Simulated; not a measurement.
# CH₄FNOSi: single points with varied inputs

How do the results and run time of CH₄FNOSi respond when the settings are drawn wide?

The runs use an electronic-structure code, Gaussian basis; the settings change from run to run.

## (1) The molecule

The geometry comes from an earlier relaxation with PBE0-D4 in a triple-zeta def2 set; it is a stationary point, not always the lowest conformer.

SMILES `O/C(F)=N/[SiH3]`, 9 atoms, charge 0, spin multiplicity 1.

Atoms are counted from 1 here; the program's logs count them from 0.

Bond lengths: O1–C2 1.325 Å, O1–H6 0.965 Å, C2–F3 1.329 Å, C2–N4 1.240 Å, N4–Si5 1.727 Å, Si5–H7 1.484 Å, Si5–H8 1.484 Å, Si5–H9 1.487 Å. Angles: C2–O1–H6 106.5°, O1–C2–F3 107.4°, O1–C2–N4 126.6°, F3–C2–N4 126.0°, C2–N4–Si5 130.8°, N4–Si5–H7 107.8°, N4–Si5–H8 107.8°, N4–Si5–H9 113.6°, H7–Si5–H8 109.1°, H7–Si5–H9 109.2°, H8–Si5–H9 109.2°.

## (2) rPW86-PBE/6-31++G**

Set apart from the defaults: atoms shaken by 0.03 Å, D4 dispersion, high accuracy.

in.yaml

```yaml
crystal:
  periodic: [false, false, false]
  atoms:
    - {symbol: O, position_ang: [-1.722552, 1.395892, 1.066315]}
    - {symbol: C, position_ang: [-0.697559, 0.564870, 0.792234]}
    - {symbol: F, position_ang: [-0.238977, 0.120493, 1.981888]}
    - {symbol: N, position_ang: [-0.293945, 0.313565, -0.408460]}
    - {symbol: Si, position_ang: [0.987706, -0.822518, -0.748012]}
    - {symbol: H, position_ang: [-2.024178, 1.736935, 0.147350]}
    - {symbol: H, position_ang: [2.040558, -0.014204, -1.550940]}
    - {symbol: H, position_ang: [0.415318, -1.820448, -1.624684]}
    - {symbol: H, position_ang: [1.689218, -1.355240, 0.449533]}
basis:
  gaussian: {orbitals: "6-31++G**"}
hamiltonian: {xc: {name: rPW86-PBE}, dispersion: d4}
accuracy: high
```

On the command line:

```
> dft run in.yaml --threads 2 --pin off --events-out ev --progress --plain --max-ram 4352MiB
```

Standard output:

```text
Functional definition: rPW86-PBE
  name "rPW86-PBE"
  cite "Murray, Lee & Langreth, J. Chem. Theory Comput. 5, 2754 (2009) doi:10.1021/ct900365q"
  cite "Perdew, Burke & Ernzerhof, Phys. Rev. Lett. 77, 3865 (1996) doi:10.1103/PhysRevLett.77.3865"
  parent pbe
  exchange = rpw86_x
  correlation = pbe_c
2587 factors; integrals over basis functions are off by at most 3.5e-9 eV
mean field evaluation 1: about -15243.2419 eV, gradient 7.8e1 eV
mean field evaluation 2: about -15198.4708 eV, gradient 1.5e2 eV
mean field evaluation 4: about -15254.5979 eV, gradient 1.9e1 eV
mean field evaluation 8: about -15255.2309 eV, gradient 6.9e-1 eV
mean field evaluation 16: about -15255.2306 eV, gradient 7.5e-5 eV
mean field -15255.23060556 eV, -560.6193843875 hartree, gradient 4.6e-8 eV, S^2 0.000000; 0 other end points of the search recorded, 0 dependent functions left out
reference -15255.23062382 eV, -560.6193850586 hartree; 24, 24 occupied and 99, 99 virtual orbitals, 2587 factors
Total energy: -15255.41849234 eV, -560.6262890995 hartree
```

It took 11 s on 2 threads of AMD EPYC 7B13, shared host; peak memory 0.54 GiB.

## (3) wPBEh/def2-SVPD

Set apart from the defaults: charge +1, multiplicity 2, coordinates scaled by 0.92.

in.yaml

```yaml
crystal:
  periodic: [false, false, false]
  atoms:
    - {symbol: O, position_ang: [-1.563092, 1.323100, 0.939244]}
    - {symbol: C, position_ang: [-0.654912, 0.541253, 0.714621]}
    - {symbol: F, position_ang: [-0.247007, 0.135592, 1.793332]}
    - {symbol: N, position_ang: [-0.254573, 0.239392, -0.310521]}
    - {symbol: Si, position_ang: [0.912518, -0.759848, -0.715127]}
    - {symbol: H, position_ang: [-1.849638, 1.609547, 0.149047]}
    - {symbol: H, position_ang: [1.836571, -0.054306, -1.430701]}
    - {symbol: H, position_ang: [0.374457, -1.728836, -1.512115]}
    - {symbol: H, position_ang: [1.527006, -1.348582, 0.356488]}
basis:
  gaussian: {orbitals: def2-SVPD}
total_charge: 1
magnetization: {spin_polarized: true, initial_magnetization: 1}
hamiltonian: {xc: {name: wPBEh}}
output: {forces: true}
```

Launched as before.

Standard output, cut to the lines that bear on the results:

```text
Functional definition: wPBEh
  name "wPBEh"
  cite "Heyd, Scuseria & Ernzerhof, J. Chem. Phys. 118, 8207 (2003) doi:10.1063/1.1564060"
  cite "Krukau, Vydrov, Izmaylov & Scuseria, J. Chem. Phys. 125, 224106 (2006) doi:10.1063/1.2404663"
  cite "Heyd & Scuseria, J. Chem. Phys. 120, 7274 (2004) doi:10.1063/1.1668634"
  cite "Ernzerhof & Perdew, J. Chem. Phys. 109, 3313 (1998) doi:10.1063/1.476928"
  cite "Perdew, Burke & Ernzerhof, Phys. Rev. Lett. 77, 3865 (1996) doi:10.1103/PhysRevLett.77.3865"
  parent pbe
[...]
1215 factors; their error is unknown
147 factors; integrals over basis functions are off by at most 4.3e-7 eV
[...]
mean field -15203.46149934 eV, -558.7169048243 hartree, gradient 1.1e-5 eV, S^2 0.758260; 3 other end points of the search recorded, 0 dependent functions left out
[...]
reference -15203.46155168 eV, -558.7169067479 hartree; 24, 23 occupied and 118, 119 virtual orbitals, 1215 factors
Total energy: -15203.46155168 eV, -558.7169067479 hartree
Atom 0 at    -1.563092     1.323100     0.939244 Å, force    -2.990519     2.423085     3.977060 eV/Å
Atom 1 at    -0.654912     0.541253     0.714621 Å, force    -4.448806     3.442860     9.460610 eV/Å
Atom 2 at    -0.247007     0.135592     1.793332 Å, force     2.993998    -2.807233     4.269162 eV/Å
Atom 3 at    -0.254573     0.239392    -0.310521 Å, force     2.428256    -1.687017    -9.384913 eV/Å
Atom 4 at     0.912518    -0.759848    -0.715127 Å, force     2.667450    -2.123523    -4.050822 eV/Å
Atom 5 at    -1.849638     1.609547     0.149047 Å, force    -2.817211     2.667693    -4.536850 eV/Å
Atom 6 at     1.836571    -0.054306    -1.430701 Å, force     2.240161     1.625259    -1.351508 eV/Å
Atom 7 at     0.374457    -1.728836    -1.512115 Å, force    -1.240750    -2.363597    -1.546373 eV/Å
Atom 8 at     1.527006    -1.348582     0.356488 Å, force     1.167422    -1.177527     3.163635 eV/Å
Dipole moment:     0.022859    -0.001326    -0.424758 e Å
```

Wall time 15 s (2 threads of AMD EPYC 7B13, shared host); peak memory 0.64 GiB.

Largest force 11.007 eV/Å, ⟨S²⟩ 0.758.

## (4) B97M-V/aug-pcseg-2

in.yaml

```yaml
crystal:
  periodic: [false, false, false]
  atoms:
    - {symbol: O, position_ang: [-1.699013, 1.438153, 1.020917]}
    - {symbol: C, position_ang: [-0.711861, 0.588319, 0.776762]}
    - {symbol: F, position_ang: [-0.268486, 0.147383, 1.949274]}
    - {symbol: N, position_ang: [-0.276710, 0.260208, -0.337522]}
    - {symbol: Si, position_ang: [0.991867, -0.825921, -0.777312]}
    - {symbol: H, position_ang: [-2.010476, 1.749508, 0.162008]}
    - {symbol: H, position_ang: [1.996273, -0.059029, -1.555110]}
    - {symbol: H, position_ang: [0.407018, -1.879169, -1.643603]}
    - {symbol: H, position_ang: [1.659789, -1.465850, 0.387487]}
basis:
  gaussian: {orbitals: aug-pcseg-2}
hamiltonian: {xc: {name: B97M-V}}
output: {forces: true}
```

Same command.

Standard output, cut to the lines that bear on the results:

```text
Functional definition: B97M-V
  name "B97M-V"
  cite "Mardirossian & Head-Gordon, J. Chem. Phys. 142, 074111 (2015) doi:10.1063/1.4907719"
  cite "Becke, J. Chem. Phys. 107, 8554 (1997) doi:10.1063/1.475007"
  cite "Vydrov & Van Voorhis, J. Chem. Phys. 133, 244103 (2010) doi:10.1063/1.3521275"
  # Of w^i u^j: cxij and so on, Table III.
[...]
  gx(w, u) = cx00 + cx01*u + cx02*u^2 + (cx10 + cx11*u)*w
  gss(w, u) = css00 + css02*u^2 + css10*w + (css32*w^3 + css42*w^4)*u^2
  gos(w, u) = cos00 + cos01*u + cos03*u^3 + cos10*w + cos32*w^3*u^2
[...]
      + integral(e_c_pw_mod_opposite_spin*gos(b97_w_opposite, b97_u_opposite)) + vv10(b, c)
1356 factors; their error is unknown
[...]
mean field -15233.31164026 eV, -559.8138772700 hartree, gradient 2.4e-5 eV, S^2 0.000000; 0 other end points of the search recorded, 0 dependent functions left out
[...]
Total energy: -15233.31175206 eV, -559.8138813787 hartree
Atom 0 at    -1.699013     1.438153     1.020917 Å, force    -0.033831     0.035463    -0.129743 eV/Å
Atom 1 at    -0.711861     0.588319     0.776762 Å, force     0.020634    -0.009812    -0.177671 eV/Å
Atom 2 at    -0.268486     0.147383     1.949274 Å, force    -0.037287     0.030971     0.032954 eV/Å
Atom 3 at    -0.276710     0.260208    -0.337522 Å, force     0.111679    -0.096964    -0.005923 eV/Å
Atom 4 at     0.991867    -0.825921    -0.777312 Å, force    -0.109555     0.093610     0.040296 eV/Å
Atom 5 at    -2.010476     1.749508     0.162008 Å, force     0.089770    -0.087646     0.202640 eV/Å
Atom 6 at     1.996273    -0.059029    -1.555110 Å, force    -0.072729    -0.073865     0.056655 eV/Å
Atom 7 at     0.407018    -1.879169    -1.643603 Å, force     0.060368     0.078621     0.063893 eV/Å
Atom 8 at     1.659789    -1.465850     0.387487 Å, force    -0.029048     0.029622    -0.083102 eV/Å
Dipole moment:    -0.195450     0.176235    -0.124150 e Å
```

It took 19 s on 2 threads of AMD EPYC 7B13, shared host; peak memory 0.6 GiB.

Largest force 0.238 eV/Å, dipole 1.40 D.

## (5) PBE0-DH/pcseg-2

in.yaml, as its differences from that of step 4:

```diff
@@ -13,4 +13,3 @@
 basis:
-  gaussian: {orbitals: aug-pcseg-2}
-hamiltonian: {xc: {name: B97M-V}}
-output: {forces: true}
+  gaussian: {orbitals: pcseg-2}
+hamiltonian: {xc: {name: PBE0-DH}}
```

Launched as before.

Standard output, cut to the lines that bear on the results:

```text
Functional definition: PBE0-DH
  name "PBE0-DH"
  cite "Brémond & Adamo, J. Chem. Phys. 135, 024106 (2011) doi:10.1063/1.3604569"
  cite "Perdew, Burke & Ernzerhof, Phys. Rev. Lett. 77, 3865 (1996) doi:10.1103/PhysRevLett.77.3865"
[...]
1263 factors; integrals over basis functions are off by at most 8.8e-4 eV
[...]
mean field -15221.61509744 eV, -559.3840372497 hartree, gradient 7.1e-6 eV, S^2 0.000000; 0 other end points of the search recorded, 0 dependent functions left out
9 core orbitals not correlated: weight in the atoms' cores, before any rotation towards them, 1.000 or more for the frozen orbitals, at most 0.000 for the correlated occupied ones
reference -15221.61512146 eV, -559.3840381324 hartree; 15, 15 occupied and 186, 186 virtual orbitals, 1263 factors
second order -31.24081947 eV of doubles, -0.00000000 eV of singles
Total energy: -15225.52022390 eV, -559.5275479999 hartree
```

Wall time 4.8 s (2 threads of AMD EPYC 7B13, shared host).

## (6) PBEsol/cc-pVTZ-DK

Set apart from the defaults: coordinates scaled by 1.05, high accuracy.

in.yaml

```yaml
crystal:
  periodic: [false, false, false]
  atoms:
    - {symbol: O, position_ang: [-1.783964, 1.510060, 1.071963]}
    - {symbol: C, position_ang: [-0.747454, 0.617735, 0.815600]}
    - {symbol: F, position_ang: [-0.281910, 0.154752, 2.046738]}
    - {symbol: N, position_ang: [-0.290545, 0.273219, -0.354398]}
    - {symbol: Si, position_ang: [1.041461, -0.867218, -0.816177]}
    - {symbol: H, position_ang: [-2.111000, 1.836983, 0.170108]}
    - {symbol: H, position_ang: [2.096087, -0.061980, -1.632865]}
    - {symbol: H, position_ang: [0.427369, -1.973128, -1.725784]}
    - {symbol: H, position_ang: [1.742778, -1.539142, 0.406861]}
basis:
  gaussian: {orbitals: cc-pVTZ-DK}
hamiltonian: {xc: {name: PBEsol}}
accuracy: high
output: {forces: true}
```

The command is unchanged.

Standard output, cut to the lines that bear on the results:

```text
Functional definition: PBEsol
  name "PBEsol"
  cite "Perdew et al., Phys. Rev. Lett. 100, 136406 (2008) doi:10.1103/PhysRevLett.100.136406"
  cite "Perdew, Burke & Ernzerhof, Phys. Rev. Lett. 77, 3865 (1996) doi:10.1103/PhysRevLett.77.3865"
  parent pbesol
[...]
3749 factors; integrals over basis functions are off by at most 2.6e-8 eV
[...]
mean field -15206.87249199 eV, -558.8422564922 hartree, gradient 4.5e-8 eV, S^2 0.000000; 0 other end points of the search recorded, 0 dependent functions left out
[...]
reference -15206.87249586 eV, -558.8422566343 hartree; 24, 24 occupied and 186, 186 virtual orbitals, 3749 factors
Total energy: -15206.87249586 eV, -558.8422566343 hartree
Relativity: scalar
Atom 0 at    -1.783964     1.510060     1.071963 Å, force     1.246242    -1.023865    -1.370855 eV/Å
Atom 1 at    -0.747454     0.617735     0.815600 Å, force     0.449476    -0.327504    -1.397169 eV/Å
Atom 2 at    -0.281910     0.154752     2.046738 Å, force    -0.798700     0.774909    -1.692985 eV/Å
Atom 3 at    -0.290545     0.273219    -0.354398 Å, force    -0.454239     0.276309     2.601539 eV/Å
Atom 4 at     1.041461    -0.867218    -0.816177 Å, force    -0.355325     0.294123     0.339723 eV/Å
Atom 5 at    -2.111000     1.836983     0.170108 Å, force     0.678805    -0.647776     1.205345 eV/Å
Atom 6 at     2.096087    -0.061980    -1.632865 Å, force    -0.671665    -0.428140     0.481471 eV/Å
Atom 7 at     0.427369    -1.973128    -1.725784 Å, force     0.308949     0.695182     0.535973 eV/Å
Atom 8 at     1.742778    -1.539142     0.406861 Å, force    -0.403543     0.386763    -0.703044 eV/Å
Dipole moment:    -0.141084     0.132628    -0.206317 e Å
```

It took 14 s on 2 threads of AMD EPYC 7B13, shared host; peak memory 1 GiB.

Largest force 2.655 eV/Å, dipole 1.36 D.

## (7) wPBEh/6-31G

Set apart from the defaults: atoms shaken by 0.15 Å.

in.yaml

```yaml
crystal:
  periodic: [false, false, false]
  atoms:
    - {symbol: O, position_ang: [-1.906374, 1.532484, 1.226282]}
    - {symbol: C, position_ang: [-0.671846, 0.582017, 0.792759]}
    - {symbol: F, position_ang: [-0.353386, 0.105917, 1.797713]}
    - {symbol: N, position_ang: [-0.234223, 0.184565, -0.419322]}
    - {symbol: Si, position_ang: [0.934481, -0.842569, -0.285462]}
    - {symbol: H, position_ang: [-2.060084, 1.389229, 0.115854]}
    - {symbol: H, position_ang: [1.916994, 0.196541, -1.606975]}
    - {symbol: H, position_ang: [0.491399, -1.824561, -1.854868]}
    - {symbol: H, position_ang: [1.428992, -1.405295, 0.526310]}
basis:
  gaussian: {orbitals: 6-31G}
hamiltonian: {xc: {name: wPBEh}}
```

Launched as before.

Standard output, cut to the lines that bear on the results:

```text
Functional definition: wPBEh
  name "wPBEh"
  cite "Heyd, Scuseria & Ernzerhof, J. Chem. Phys. 118, 8207 (2003) doi:10.1063/1.1564060"
  cite "Krukau, Vydrov, Izmaylov & Scuseria, J. Chem. Phys. 125, 224106 (2006) doi:10.1063/1.2404663"
  cite "Heyd & Scuseria, J. Chem. Phys. 120, 7274 (2004) doi:10.1063/1.1668634"
  cite "Ernzerhof & Perdew, J. Chem. Phys. 109, 3313 (1998) doi:10.1063/1.476928"
  cite "Perdew, Burke & Ernzerhof, Phys. Rev. Lett. 77, 3865 (1996) doi:10.1103/PhysRevLett.77.3865"
  parent pbe
[...]
677 factors; integrals over basis functions are off by at most 2.4e-4 eV
104 factors; integrals over basis functions are off by at most 5.7e-7 eV
[...]
mean field -15209.60198226 eV, -558.9425634095 hartree, gradient 2.8e-5 eV, S^2 0.000000; 0 other end points of the search recorded, 0 dependent functions left out
reference -15209.60201325 eV, -558.9425645484 hartree; 24, 24 occupied and 33, 33 virtual orbitals, 677 factors
Total energy: -15209.60201325 eV, -558.9425645484 hartree
```

It took 1.1 s on 2 threads of AMD EPYC 7B13, shared host.

## (8) rPW86-PBE/def2-SVPD

Set apart from the defaults: atoms shaken by 0.15 Å.

in.yaml

```yaml
crystal:
  periodic: [false, false, false]
  atoms:
    - {symbol: O, position_ang: [-1.451034, 1.247263, 0.813026]}
    - {symbol: C, position_ang: [-0.622875, 0.656141, 0.505208]}
    - {symbol: F, position_ang: [-0.159926, 0.191732, 1.829323]}
    - {symbol: N, position_ang: [-0.544383, 0.186025, -0.397763]}
    - {symbol: Si, position_ang: [0.897760, -0.923395, -0.820113]}
    - {symbol: H, position_ang: [-2.125495, 1.617961, 0.375118]}
    - {symbol: H, position_ang: [2.027655, -0.070608, -1.489917]}
    - {symbol: H, position_ang: [0.434692, -2.018578, -1.871800]}
    - {symbol: H, position_ang: [1.525629, -1.500566, 0.591262]}
basis:
  gaussian: {orbitals: def2-SVPD}
hamiltonian: {xc: {name: rPW86-PBE}}
output: {forces: true}
```

Same command.

Standard output, cut to the lines that bear on the results:

```text
Functional definition: rPW86-PBE
  name "rPW86-PBE"
  cite "Murray, Lee & Langreth, J. Chem. Theory Comput. 5, 2754 (2009) doi:10.1021/ct900365q"
  cite "Perdew, Burke & Ernzerhof, Phys. Rev. Lett. 77, 3865 (1996) doi:10.1103/PhysRevLett.77.3865"
  parent pbe
[...]
1198 factors; their error is unknown
[...]
mean field -15239.39133819 eV, -560.0373020479 hartree, gradient 3.9e-5 eV, S^2 0.000000; 0 other end points of the search recorded, 0 dependent functions left out
[...]
reference -15239.39146719 eV, -560.0373067888 hartree; 24, 24 occupied and 118, 118 virtual orbitals, 1198 factors
Total energy: -15239.39146719 eV, -560.0373067888 hartree
Atom 0 at    -1.451034     1.247263     0.813026 Å, force   -20.308831    18.877090    14.826635 eV/Å
Atom 1 at    -0.622875     0.656141     0.505208 Å, force    12.410356    -0.307184    23.589914 eV/Å
Atom 2 at    -0.159926     0.191732     1.829323 Å, force     2.642473    -0.758332     0.843953 eV/Å
Atom 3 at    -0.544383     0.186025    -0.397763 Å, force     9.974899   -20.401209   -35.897296 eV/Å
Atom 4 at     0.897760    -0.923395    -0.820113 Å, force     0.195067    -0.210577     0.383385 eV/Å
Atom 5 at    -2.125495     1.617961     0.375118 Å, force    -3.599847     1.954540    -3.392294 eV/Å
Atom 6 at     2.027655    -0.070608    -1.489917 Å, force    -0.829235    -0.465364     0.378655 eV/Å
Atom 7 at     0.434692    -2.018578    -1.871800 Å, force     0.313991     0.867925     1.021028 eV/Å
Atom 8 at     1.525629    -1.500566     0.591262 Å, force    -0.798873     0.443111    -1.753981 eV/Å
Dipole moment:    -0.328884     0.270233    -0.373826 e Å
```

It took 4.6 s on 2 threads of AMD EPYC 7B13, shared host.

Largest force 42.477 eV/Å, dipole 2.72 D.

## (9) r2SCAN/cc-pVDZ

Options: the search for lower states set to light.

in.yaml

```yaml
crystal:
  periodic: [false, false, false]
  atoms:
    - {symbol: O, position_ang: [-1.699013, 1.438153, 1.020917]}
    - {symbol: C, position_ang: [-0.711861, 0.588319, 0.776762]}
    - {symbol: F, position_ang: [-0.268486, 0.147383, 1.949274]}
    - {symbol: N, position_ang: [-0.276710, 0.260208, -0.337522]}
    - {symbol: Si, position_ang: [0.991867, -0.825921, -0.777312]}
    - {symbol: H, position_ang: [-2.010476, 1.749508, 0.162008]}
    - {symbol: H, position_ang: [1.996273, -0.059029, -1.555110]}
    - {symbol: H, position_ang: [0.407018, -1.879169, -1.643603]}
    - {symbol: H, position_ang: [1.659789, -1.465850, 0.387487]}
basis:
  gaussian: {orbitals: cc-pVDZ}
hamiltonian: {xc: {name: r2SCAN}}
scf: {lower_state_search: light}
```

Same command.

Standard output:

```text
Functional definition: r2SCAN
  name "r2SCAN"
  cite "Furness, Kaplan, Ning, Perdew & Sun, J. Phys. Chem. Lett. 11, 8208 (2020) doi:10.1021/acs.jpclett.0c02405"
  cite "Furness, Kaplan, Ning, Perdew & Sun, J. Phys. Chem. Lett. 11, 9248 (2020) doi:10.1021/acs.jpclett.0c03077"
  parent r2scan
  parameter k0 = 0.174
  parameter k1 = 0.065
  parameter a1 = 4.9479
  exchange = r2scan_x(k0 = k0, k1 = k1, a1 = a1)
  correlation = r2scan_c
1119 factors; their error is unknown
mean field evaluation 1: about -15223.2056 eV, gradient 6.0e1 eV
mean field evaluation 2: about -15208.1675 eV, gradient 9.9e1 eV
mean field evaluation 4: about -15229.8781 eV, gradient 6.8e0 eV
mean field evaluation 8: about -15229.9644 eV, gradient 2.2e-1 eV
mean field evaluation 16: about -15229.9226 eV, gradient 2.6e-5 eV
mean field -15229.92264206 eV, -559.6893338835 hartree, gradient 2.6e-5 eV, S^2 0.000000; 0 other end points of the search recorded, 0 dependent functions left out
reference -15229.92265125 eV, -559.6893342211 hartree; 24, 24 occupied and 70, 70 virtual orbitals, 1119 factors
Total energy: -15229.92265125 eV, -559.6893342211 hartree
```

Wall time 1.9 s (2 threads of AMD EPYC 7B13, shared host).

## (10) All runs side by side

```
              level  charge  multiplicity  geometry  functions  energy (eV)   time
rPW86-PBE/6-31++G**       0             1    shaken        123   -15255.418   11 s
    wPBEh/def2-SVPD       1             2    scaled        142   -15203.462   15 s
 B97M-V/aug-pcseg-2       0             1   relaxed        326   -15233.312   19 s
    PBE0-DH/pcseg-2       0             1   relaxed        210   -15225.520  4.8 s
  PBEsol/cc-pVTZ-DK       0             1    scaled        210   -15206.872   14 s
        wPBEh/6-31G       0             1    shaken         57   -15209.602  1.1 s
rPW86-PBE/def2-SVPD       0             1    shaken        142   -15239.391  4.6 s
     r2SCAN/cc-pVDZ       0             1   relaxed         94   -15229.923  1.9 s
```

## (11) What came out

```
                                         quantity                     value
                                             runs                         8
                                         quickest        wPBEh/6-31G, 1.1 s
                                          slowest  B97M-V/aug-pcseg-2, 19 s
spread of total energies, same state and geometry                    7.8 eV
```

What this shows: B97M-V/aug-pcseg-2 took 17 times as long as wPBEh/6-31G. The jobs differ in tasks and options as well as level. The totals spread over 8 eV; they can't be compared across methods or bases. At the PBE0-D4/def2-TZVP geometry and in the same state, runs without warnings or point charges leave forces up to 0.24 eV/Å (B97M-V/aug-pcseg-2), against 42.5 eV/Å where the atoms were moved.
